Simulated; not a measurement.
# GaN: Y on a Ga site

What does Y on a Ga site do to the electrons of GaN? The defect is relaxed in a supercell and its densities are compared with the perfect crystal's.

The COD entry's cell or inner coordinates are ideal or old and differ from later refinements, so a difference from it is no clean test against experiment.

Program: an electronic-structure code. Level of theory: DFT PBE, scalar-relativistic, plane waves, PAW. These are calculated values, not measurements.

## (1) Starting point

Symmetry: P6_3mc, No. 186, hexagonal system. The conventional cell has a = 3.180 Å, b = 3.180 Å, c = 5.166 Å, α = 90.00°, β = 90.00°, γ = 120.00°. Around Ga (site symmetry 3m) lie 4 N at 1.94 to 1.95 Å. Around N (site symmetry 3m) lie 4 Ga at 1.94 to 1.95 Å.

Structure file:

```cif
data_structure
_symmetry_space_group_name_H-M 'P 1'
_symmetry_Int_Tables_number 1
_cell_length_a 7.5515
_cell_length_b 7.5515
_cell_length_c 10.8489
_cell_angle_alpha 109.011
_cell_angle_beta 109.011
_cell_angle_gamma 93.669
_cell_volume 542.90
loop_
_atom_site_label
_atom_site_type_symbol
_atom_site_fract_x
_atom_site_fract_y
_atom_site_fract_z
_atom_site_occupancy
Ga1 Ga 0.83333 0.16667 0.00000 1
Ga2 Ga 0.33333 0.66667 0.00000 1
Ga3 Ga 0.16667 0.00000 0.16667 1
Ga4 Ga 0.66667 0.50000 0.16667 1
Ga5 Ga 0.50000 0.83333 0.33333 1
Ga6 Ga 0.00000 0.33333 0.33333 1
Ga7 Ga 0.83333 0.66667 0.50000 1
Ga8 Ga 0.33333 0.16667 0.50000 1
Ga9 Ga 0.16667 0.50000 0.66667 1
Ga10 Ga 0.66667 0.00000 0.66667 1
Ga11 Ga 0.50000 0.33333 0.83333 1
Ga12 Ga 0.00000 0.83333 0.83333 1
Ga13 Ga 0.41667 0.08333 0.00000 1
Ga14 Ga 0.91667 0.58333 0.00000 1
Ga15 Ga 0.75000 0.91667 0.16667 1
Ga16 Ga 0.25000 0.41667 0.16667 1
Ga17 Ga 0.08333 0.75000 0.33333 1
Ga18 Ga 0.58333 0.25000 0.33333 1
Ga19 Ga 0.41667 0.58333 0.50000 1
Ga20 Ga 0.91667 0.08333 0.50000 1
Ga21 Ga 0.75000 0.41667 0.66667 1
Ga22 Ga 0.25000 0.91667 0.66667 1
Ga23 Ga 0.08333 0.25000 0.83333 1
Ga24 Ga 0.58333 0.75000 0.83333 1
N1 N 0.02083 0.35417 0.00000 1
N2 N 0.52083 0.85417 0.00000 1
N3 N 0.35417 0.18750 0.16667 1
N4 N 0.85417 0.68750 0.16667 1
N5 N 0.68750 0.02083 0.33333 1
N6 N 0.18750 0.52083 0.33333 1
N7 N 0.02083 0.85417 0.50000 1
N8 N 0.52083 0.35417 0.50000 1
N9 N 0.35417 0.68750 0.66667 1
N10 N 0.85417 0.18750 0.66667 1
N11 N 0.68750 0.52083 0.83333 1
N12 N 0.18750 0.02083 0.83333 1
N13 N 0.60417 0.27083 0.00000 1
N14 N 0.10417 0.77083 0.00000 1
N15 N 0.93750 0.10417 0.16667 1
N16 N 0.43750 0.60417 0.16667 1
N17 N 0.27083 0.93750 0.33333 1
N18 N 0.77083 0.43750 0.33333 1
N19 N 0.60417 0.77083 0.50000 1
N20 N 0.10417 0.27083 0.50000 1
N21 N 0.93750 0.60417 0.66667 1
N22 N 0.43750 0.10417 0.66667 1
N23 N 0.27083 0.43750 0.83333 1
N24 N 0.77083 0.93750 0.83333 1
```

The runs take a perfect supercell of 48 atoms; the defect goes to fractional position (0.833, 0.167, 0.000).

## (2) The perfect supercell

File input.yaml:

```yaml
crystal:
  lattice:
    - [-4.77, 2.753961, 5.166]
    - [4.77, -2.753961, 5.166]
    - [4.77, 8.261882, -5.166]
  atoms:
    - { symbol: Ga, position: [0.833333, 0.166667, 0.0] }
    - { symbol: Ga, position: [0.333333, 0.666667, 0.0] }
    - { symbol: Ga, position: [0.166666, 0.0, 0.166667] }
    - { symbol: Ga, position: [0.666666, 0.5, 0.166667] }
    - { symbol: Ga, position: [0.5, 0.833334, 0.333333] }
    - { symbol: Ga, position: [0.0, 0.333334, 0.333333] }
    - { symbol: Ga, position: [0.833333, 0.666667, 0.5] }
    - { symbol: Ga, position: [0.333333, 0.166667, 0.5] }
    - { symbol: Ga, position: [0.166666, 0.5, 0.666667] }
    - { symbol: Ga, position: [0.666666, 0.0, 0.666667] }
    - { symbol: Ga, position: [0.5, 0.333334, 0.833333] }
    - { symbol: Ga, position: [0.0, 0.833334, 0.833333] }
    - { symbol: Ga, position: [0.416667, 0.083333, 0.0] }
    - { symbol: Ga, position: [0.916667, 0.583333, 0.0] }
    - { symbol: Ga, position: [0.75, 0.916666, 0.166667] }
    - { symbol: Ga, position: [0.25, 0.416666, 0.166667] }
    - { symbol: Ga, position: [0.083334, 0.75, 0.333333] }
    - { symbol: Ga, position: [0.583334, 0.25, 0.333333] }
    - { symbol: Ga, position: [0.416667, 0.583333, 0.5] }
    - { symbol: Ga, position: [0.916667, 0.083333, 0.5] }
    - { symbol: Ga, position: [0.75, 0.416666, 0.666667] }
    - { symbol: Ga, position: [0.25, 0.916666, 0.666667] }
    - { symbol: Ga, position: [0.083334, 0.25, 0.833333] }
    - { symbol: Ga, position: [0.583334, 0.75, 0.833333] }
    - { symbol: "N", position: [0.020833, 0.354167, 0.0] }
    - { symbol: "N", position: [0.520833, 0.854167, 0.0] }
    - { symbol: "N", position: [0.354166, 0.1875, 0.166667] }
    - { symbol: "N", position: [0.854166, 0.6875, 0.166667] }
    - { symbol: "N", position: [0.6875, 0.020834, 0.333333] }
    - { symbol: "N", position: [0.1875, 0.520834, 0.333333] }
    - { symbol: "N", position: [0.020833, 0.854167, 0.5] }
    - { symbol: "N", position: [0.520833, 0.354167, 0.5] }
    - { symbol: "N", position: [0.354166, 0.6875, 0.666667] }
    - { symbol: "N", position: [0.854166, 0.1875, 0.666667] }
    - { symbol: "N", position: [0.6875, 0.520834, 0.833333] }
    - { symbol: "N", position: [0.1875, 0.020834, 0.833333] }
    - { symbol: "N", position: [0.604167, 0.270833, 0.0] }
    - { symbol: "N", position: [0.104167, 0.770833, 0.0] }
    - { symbol: "N", position: [0.9375, 0.104166, 0.166667] }
    - { symbol: "N", position: [0.4375, 0.604166, 0.166667] }
    - { symbol: "N", position: [0.270834, 0.9375, 0.333333] }
    - { symbol: "N", position: [0.770834, 0.4375, 0.333333] }
    - { symbol: "N", position: [0.604167, 0.770833, 0.5] }
    - { symbol: "N", position: [0.104167, 0.270833, 0.5] }
    - { symbol: "N", position: [0.9375, 0.604166, 0.666667] }
    - { symbol: "N", position: [0.4375, 0.104166, 0.666667] }
    - { symbol: "N", position: [0.270834, 0.4375, 0.833333] }
    - { symbol: "N", position: [0.770834, 0.9375, 0.833333] }
basis:
  ecutwfc: 420
  fft_grid_basis: typed
kpoints:
  mp_grid: { grid: [2, 2, 2] }
hamiltonian:
  xc: pbe
  pseudopotentials: { kind: paw }
scf:
  occupations: { method: gaussian, width: 0.05 }
output:
  forces: true
  stress: false
  eigenvalues: true
  bader: false
  write_density: true
  volumetric_format: npy
```

Run with:

```
> dft run input.yaml --threads 8 --pin off --max-ram 16384MiB --backend cpu --events-out ev --progress --plain --runs-dir out
```

Output, shortened:

```text
Warning: the atoms were moved onto the symmetric positions of the space group found under crystal.symmetry.tolerance 1.0e-5 (fractional; no operation is sought that the atoms, as they stand in a round, miss by more than twice it, and no atom is moved by as much as it), and the run uses [...]
Warning: RAYON_NUM_THREADS=8 ignored (pool sized by the plan → 8); use --threads N
[...]
Pseudopotentials: kind: paw
Pseudopotential: Ga, paw, valence charge 13, recommended cutoff 420 eV (normal), Ga.paw
Pseudopotential: N, paw, valence charge 5, recommended cutoff 420 eV (normal), N.paw
Functional definition: PBE
[...]
Crystal: 48 atoms, lattice volume = 542.901 Å³
Basis set: ecut = 420 eV, 10589 PW (Γ), exchange–correlation on 108×108×150 points (8 copies of the dense FFT grid, shifted against one another)
[...]
SCF iter   1: F=—  HF=-100029.517958 eV  |F-HF|=—  |Δ(HF+E_count)|=         —  Δρ=8.18e-4  dr2=1.87e-3  ethr=1.77e-3  ⟨swp⟩=5.8  Hψ=4628  notcnv=0  defer=34
[...]
SCF iter   6: F=-100029.524318 eV  HF=-100029.524318 eV  |F-HF|=4.66e-8  |Δ(HF+E_count)|=   2.52e-6  Δρ=3.87e-6  dr2=5.75e-8  ethr=2.31e-11  ⟨swp⟩=7.4  Hψ=5618  notcnv=0
[...]
SCF converged after 6 iterations
Free energy (F): -100029.524318 eV
[...]
E sigma→0 (E₀):  -100029.524318 eV
Fermi energy:    10.835394 eV
[...]
--- Forces (eV/Å), atoms counted from 1 ---
  atom   1  Ga     0.00134698    -0.00077768    -0.13712258
  atom   2  Ga     0.00134698    -0.00077768    -0.13712258
  atom   3  Ga     0.00134698    -0.00077768    -0.13712258
  atom   4  Ga     0.00134698    -0.00077768    -0.13712258
  atom   5  Ga     0.00134698    -0.00077768    -0.13712258
  atom   6  Ga     0.00134698    -0.00077768    -0.13712258
  atom   7  Ga     0.00134698    -0.00077768    -0.13712258
  atom   8  Ga     0.00134698    -0.00077768    -0.13712258
[...]
--- Band table (eV; the first three rows and the last of 5) ---
[...]
```

Run time: 3 s. Hardware: 8 threads of Intel Xeon 6975P-C (Granite Rapids), shared host; peak memory 3.4 GiB.

## (3) Relaxing the defect cell


File input.yaml:

```yaml
crystal:
  lattice:
    - [-4.77, 2.753961, 5.166]
    - [4.77, -2.753961, 5.166]
    - [4.77, 8.261882, -5.166]
  atoms:
    - { symbol: "Y", position: [0.8332629049, 0.1627983158, -0.0023986397], spin: 0.5 }
    - { symbol: Ga, position: [0.333333, 0.666667, 0.0] }
    - { symbol: Ga, position: [0.1819061263, -0.0023956506, 0.1670260772] }
    - { symbol: Ga, position: [0.6676575748, 0.4985219531, 0.1627906928] }
    - { symbol: Ga, position: [0.5, 0.833334, 0.333333] }
    - { symbol: Ga, position: [0.0015715349, 0.3354104374, 0.3291329011] }
    - { symbol: Ga, position: [0.833333, 0.666667, 0.5] }
    - { symbol: Ga, position: [0.333333, 0.166667, 0.5] }
    - { symbol: Ga, position: [0.166666, 0.5, 0.666667] }
    - { symbol: Ga, position: [0.6644839147, 0.0011757667, 0.6691489129] }
    - { symbol: Ga, position: [0.5007309554, 0.3384393279, 0.8381604981] }
    - { symbol: Ga, position: [0.0001956874, 0.8329873337, 0.8272254045] }
    - { symbol: Ga, position: [0.418902924, 0.0770928047, -0.0033544205] }
    - { symbol: Ga, position: [0.9115477213, 0.5795442394, -0.0007855521] }
    - { symbol: Ga, position: [0.7520725949, 0.917624203, 0.1718409951] }
    - { symbol: Ga, position: [0.2534172071, 0.4152074619, 0.1645413364] }
    - { symbol: Ga, position: [0.083334, 0.75, 0.333333] }
    - { symbol: Ga, position: [0.583334, 0.25, 0.333333] }
    - { symbol: Ga, position: [0.416667, 0.583333, 0.5] }
    - { symbol: Ga, position: [0.916667, 0.083333, 0.5] }
    - { symbol: Ga, position: [0.75, 0.416666, 0.666667] }
    - { symbol: Ga, position: [0.25, 0.916666, 0.666667] }
    - { symbol: Ga, position: [0.0858382732, 0.2517186014, 0.8286797009] }
    - { symbol: Ga, position: [0.5853287132, 0.752290099, 0.8358047571] }
    - { symbol: "N", position: [0.0267262588, 0.3640979392, 0.0063535234], spin: 0.5 }
    - { symbol: "N", position: [0.520833, 0.854167, 0.0] }
    - { symbol: "N", position: [0.354166, 0.1875, 0.166667] }
    - { symbol: "N", position: [0.854166, 0.6875, 0.166667] }
    - { symbol: "N", position: [0.6875, 0.020834, 0.333333] }
    - { symbol: "N", position: [0.1875, 0.520834, 0.333333] }
    - { symbol: "N", position: [0.020833, 0.854167, 0.5] }
    - { symbol: "N", position: [0.520833, 0.354167, 0.5] }
    - { symbol: "N", position: [0.354166, 0.6875, 0.666667] }
    - { symbol: "N", position: [0.854166, 0.1875, 0.666667] }
    - { symbol: "N", position: [0.6875, 0.520834, 0.833333] }
    - { symbol: "N", position: [0.1875, 0.020834, 0.833333] }
    - { symbol: "N", position: [0.6084125902, 0.2707510898, -0.0034376186], spin: 0.5 }
    - { symbol: "N", position: [0.104167, 0.770833, 0.0] }
    - { symbol: "N", position: [0.9426993108, 0.1037523145, 0.1678001553], spin: 0.5 }
    - { symbol: "N", position: [0.4375, 0.604166, 0.166667] }
    - { symbol: "N", position: [0.270834, 0.9375, 0.333333] }
    - { symbol: "N", position: [0.770834, 0.4375, 0.333333] }
    - { symbol: "N", position: [0.604167, 0.770833, 0.5] }
    - { symbol: "N", position: [0.104167, 0.270833, 0.5] }
    - { symbol: "N", position: [0.9375, 0.604166, 0.666667] }
    - { symbol: "N", position: [0.4375, 0.104166, 0.666667] }
    - { symbol: "N", position: [0.270834, 0.4375, 0.833333] }
    - { symbol: "N", position: [0.7652965941, 0.9347891856, 0.836450787], spin: 0.5 }
magnetization:
  spin_polarized: true
basis:
  ecutwfc: 420
  fft_grid_basis: typed
kpoints:
  mp_grid: { grid: [2, 2, 2] }
hamiltonian:
  xc: pbe
  pseudopotentials: { kind: paw }
scf:
  occupations: { method: gaussian, width: 0.05 }
output:
  forces: true
  stress: false
  eigenvalues: false
  bader: false
  write_density: false
  volumetric_format: npy
  populations: true
relax:
  adjacent_minimum: "off"
  max_steps: 25
  f_tol: 0.05
```

Run with:

```
> dft run input.yaml --threads 8 --pin off --max-ram 16384MiB --backend cpu --events-out ev --progress --plain --runs-dir out
```

Output:

```text
settings of this run that can trade accuracy for cost: output.eigenvalues: false. Do not mix this run's numbers with those of runs without the same settings; the input reference describes each key
Warning: RAYON_NUM_THREADS=8 ignored (pool sized by the plan → 8); use --threads N
Engine: dft, x86_64-unknown-linux-gnu
[... 1 set-up line as earlier in the session ...]
Pseudopotential: Y, paw, valence charge 11, recommended cutoff 420 eV (normal), Y.paw
[... 3 set-up lines as earlier in the session ...]
  parameter kappa = 0.804
  parameter beta = 0.06672455060314922
  exchange = pbe_x(kappa = kappa, mu = beta*pi^2/3)
  correlation = pbe_c(beta = beta)
Crystal: 48 atoms, lattice volume = 542.901 Å³
Basis set: ecut = 420 eV, 10589 PW (Γ), exchange–correlation on 108×108×150 points (8 copies of the dense FFT grid, shifted against one another)
Bands: 265, of which v1, the nominal top of the filled ones, is band 215 counted from 1 (214 counted from 0)
Symmetry: 1 space group operations
Space group: P1 (ITA 1), of the structure as read, at distance tolerance 8.2e-5 Å
Magnetic group: BNS 1.1 (UNI 1), of the structure as read, at distance tolerance 8.2e-5 Å
k-points: 8
Non-local potential: Y, projectors of the file, l = 0: 3, l = 1: 2, l = 2: 2, l = 3: 1
Non-local potential: Ga, projectors of the file, l = 0: 2, l = 1: 2, l = 2: 3, l = 3: 1
Non-local potential: N, projectors of the file, l = 0: 2, l = 1: 2, l = 2: 1
PAW form: soft (Blöchl's): semilocal exchange-correlation on the pseudo side does not see the compensation charge
PAW one-centre angular grid: Y, 590 points (default); XC on 64 Gauss nodes
PAW one-centre angular grid: Ga, 590 points (default); XC on 64 Gauss nodes
PAW one-centre angular grid: N, 110 points (default); XC on 64 Gauss nodes
Initial density: superposition of atomic densities (chi_scale 0.1, normalization cell, long waves kept (reshape's long-wave potential 0.14 eV rms))
Starting moments: Σ|m| = 2.5 μB on 5 of 48 sites
Initial wavefunctions: pseudopotential atomic-orbital guess
Functional: x = pbe(κ = 0.804, μ = 0.2195149727645171), c = pbe(β = 0.06672455060314922)
SCF iter   1: F=—  HF=-100087.202975 eV  |F-HF|=—  |Δ(HF+E_count)|=         —  Δρ=5.36e-2 (↑5.07e-2 ↓5.36e-2)  dr2=5.91e1  dr2_m=4.11e-1  M=0.000 μB ∫|m|=0.600 μB  β_m=0.30  ethr=3.10e-3  ⟨swp⟩=6.0  Hψ=14474  notcnv=0  defer=24
Mixer restart at iter 1: flushing history
preconditioner: auto → Resta (q_TF=auto, 2.624 Å⁻¹)  ε∞=4.8  [insulator: Δε(μ)=1.675 eV  Ē_g=16.933 eV  σ=0.050 eV  W_gap=1.00  n_scr=166 (ndim 8)  ℏωp=33.0 eV  f_vac=0.000  D(μ)=0.00/eV (n_scr^D=0)  ε∞_Penn≈4.8]
spin=Collinear: Resta preconditioning applied to the charge; magnetization (m = ρ↑ − ρ↓) channel mixes plain (no charge-response kernel on spin).
SCF iter   2: F=—  HF=-100085.199583 eV  |F-HF|=—  |Δ(HF+E_count)|=    2.00e0  Δρ=3.30e-2 (↑2.93e-2 ↓3.30e-2)  dr2=2.09e1  dr2_m=2.32e-1  M=0.000 μB ∫|m|=0.451 μB  β_m=0.48  ethr=3.10e-3  ⟨swp⟩=2.0  Hψ=5941  notcnv=0  defer=706
SCF iter   3: F=—  HF=-100092.067374 eV  |F-HF|=—  |Δ(HF+E_count)|=    6.87e0  Δρ=1.24e-2 (↑1.07e-2 ↓1.24e-2)  dr2=3.21e0  dr2_m=3.61e-2  M=0.000 μB ∫|m|=0.201 μB  β_m=0.70  ethr=3.10e-3  ⟨swp⟩=2.6  Hψ=7776  notcnv=0  defer=706
SCF iter   4: F=—  HF=-100092.602121 eV  |F-HF|=—  |Δ(HF+E_count)|=   5.35e-1  Δρ=2.94e-3 (↑2.94e-3 ↓2.70e-3)  dr2=1.56e-1  dr2_m=2.99e-4  M=0.000 μB ∫|m|=0.037 μB  β_m=0.83  ethr=7.47e-4  ⟨swp⟩=2.8  Hψ=8807  notcnv=0  defer=708
SCF iter   5: F=—  HF=-100092.750232 eV  |F-HF|=—  |Δ(HF+E_count)|=         —  Δρ=1.77e-3 (↑1.77e-3 ↓1.73e-3)  dr2=4.08e-2  dr2_m=2.84e-5  M=0.000 μB ∫|m|=0.010 μB  β_m=0.83  ethr=3.63e-5  ⟨swp⟩=2.0  Hψ=7679  notcnv=0  defer=708
SCF iter   6: F=—  HF=-100092.741077 eV  |F-HF|=—  |Δ(HF+E_count)|=   9.16e-3  Δρ=7.28e-4 (↑7.28e-4 ↓7.28e-4)  dr2=7.68e-3  dr2_m=1.72e-6  M=0.000 μB ∫|m|=0.001 μB  β_m=0.68  ethr=9.49e-6  ⟨swp⟩=2.0  Hψ=7708  notcnv=0  defer=708
[... 107 lines left out ...]
    - { symbol: Ga, position: [0.4171807188710098, 0.5819467652087622, 0.49911968188628253] }
    - { symbol: Ga, position: [0.917943582051451, 0.08271449011057386, 0.5006568627532001] }
    - { symbol: Ga, position: [0.7499608760097277, 0.4141871688736909, 0.6659407962144582] }
    - { symbol: Ga, position: [0.25029379516732, 0.9161769952766902, 0.6657188496843378] }
    - { symbol: Ga, position: [0.08762717576156723, 0.25379617814937583, 0.8313066300210002] }
    - { symbol: Ga, position: [0.5792711698411734, 0.7408285852094767, 0.8280200665263315] }
    - { symbol: N, position: [0.0396896056063773, 0.3720995805227885, -0.00010747258203235022] }
    - { symbol: N, position: [0.5278431698603316, 0.8608993532375493, -0.0001005325822888703] }
    - { symbol: N, position: [0.35414814515712456, 0.1900582425823589, 0.16952932189692424] }
    - { symbol: N, position: [0.8565577467535066, 0.6844303506651989, 0.16636173567700246] }
    - { symbol: N, position: [0.6883673725170716, 0.023170832548015358, 0.3360268588633019] }
    - { symbol: N, position: [0.18845128400211236, 0.5201401371111372, 0.3332042034039804] }
    - { symbol: N, position: [0.021405385681765726, 0.8539492867268337, 0.4995812294642612] }
    - { symbol: N, position: [0.5217111458909658, 0.35426058933760907, 0.5002042371660155] }
    - { symbol: N, position: [0.35224790669666584, 0.6870429692603258, 0.6637631246016422] }
    - { symbol: N, position: [0.8551453237068143, 0.18682990866818985, 0.6665852138773767] }
    - { symbol: N, position: [0.6900910708980481, 0.5179714981889274, 0.833424719556106] }
    - { symbol: N, position: [0.18451959051511163, 0.020427730955268564, 0.830259729753843] }
    - { symbol: N, position: [0.5760314549321984, 0.2836643021702676, -0.00010244880759867347] }
    - { symbol: N, position: [0.10800249400629647, 0.7795301373455092, -0.00010519493632354937] }
    - { symbol: N, position: [0.9509672646161924, 0.0974494604684999, 0.18703964945947443] }
    - { symbol: N, position: [0.44068973892438357, 0.6139369240174867, 0.1686798612796866] }
    - { symbol: N, position: [0.27526991226972375, 0.9359842277466022, 0.3372678096906965] }
    - { symbol: N, position: [0.7728008457792805, 0.4367667684583086, 0.33234597121388054] }
    - { symbol: N, position: [0.6043590291441446, 0.7666669986118873, 0.49576466541688313] }
    - { symbol: N, position: [0.10848753600979577, 0.2707945885166969, 0.5040270192644177] }
    - { symbol: N, position: [0.9378990532599659, 0.598613972874554, 0.6625198674882389] }
    - { symbol: N, position: [0.44035175169177454, 0.10432269455247166, 0.6674446419397883] }
    - { symbol: N, position: [0.27191348527736997, 0.44515864759641754, 0.8311109643344293] }
    - { symbol: N, position: [0.7638316686034989, 0.9103202842322524, 0.8127612687663592] }
--- Löwdin populations: 48 sites ---
  site symbol       q [e]    m [muB]
     0      Y     10.0034     0.0000
     1     Ga     12.2128     0.0000
     2     Ga     12.2373     0.0000
     3     Ga     12.2386     0.0000
     4     Ga     12.2283    -0.0000
     5     Ga     12.2355    -0.0000
     6     Ga     12.2194    -0.0000
     7     Ga     12.2194    -0.0000
     8     Ga     12.2283    -0.0000
     9     Ga     12.2355    -0.0000
    10     Ga     12.2386     0.0000
    11     Ga     12.2373     0.0000
    12     Ga     12.2382     0.0000
    13     Ga     12.2396    -0.0000
    14     Ga     12.2383     0.0000
    15     Ga     12.2344    -0.0000
    16     Ga     12.2193    -0.0000
    17     Ga     12.2238     0.0000
    18     Ga     12.2191     0.0000
    19     Ga     12.2191    -0.0000
    20     Ga     12.2193    -0.0000
    21     Ga     12.2238     0.0000
    22     Ga     12.2344    -0.0000
    23     Ga     12.2383     0.0000
    24      N      5.7465     0.0000
    25      N      5.7394     0.0000
    26      N      5.7413     0.0000
    27      N      5.7411     0.0000
    28      N      5.7427    -0.0000
    29      N      5.7397     0.0000
    30      N      5.7394    -0.0000
    31      N      5.7394    -0.0000
    32      N      5.7427    -0.0000
    33      N      5.7397     0.0000
    34      N      5.7411     0.0000
    35      N      5.7413     0.0000
    36      N      5.7453    -0.0000
    37      N      5.7420    -0.0000
    38      N      5.7448    -0.0000
    39      N      5.7432    -0.0000
    40      N      5.7422     0.0000
    41      N      5.7405    -0.0000
    42      N      5.7424     0.0000
    43      N      5.7424     0.0000
    44      N      5.7422     0.0000
    45      N      5.7404    -0.0000
    46      N      5.7432    -0.0000
    47      N      5.7448    -0.0000
  spilling = 0.002116 (of n_electrons = 430.000000)
settings of this run that can trade accuracy for cost: output.eigenvalues: false. Do not mix this run's numbers with those of runs without the same settings; the input reference describes each key
```

Run time: 59 s. Hardware: 8 threads of Intel Xeon 6975P-C (Granite Rapids), shared host; peak memory 5.8 GiB.

```
step  energy from step 1 (eV)  largest force component (eV/Å)
   1                    0.000                           6.326
   2                   -2.706                           1.278
   3                   -2.961                           0.253
   4                   -2.972                           0.086
   5                   -2.973                           0.009
```

(Part 1 of 4 ends here.)
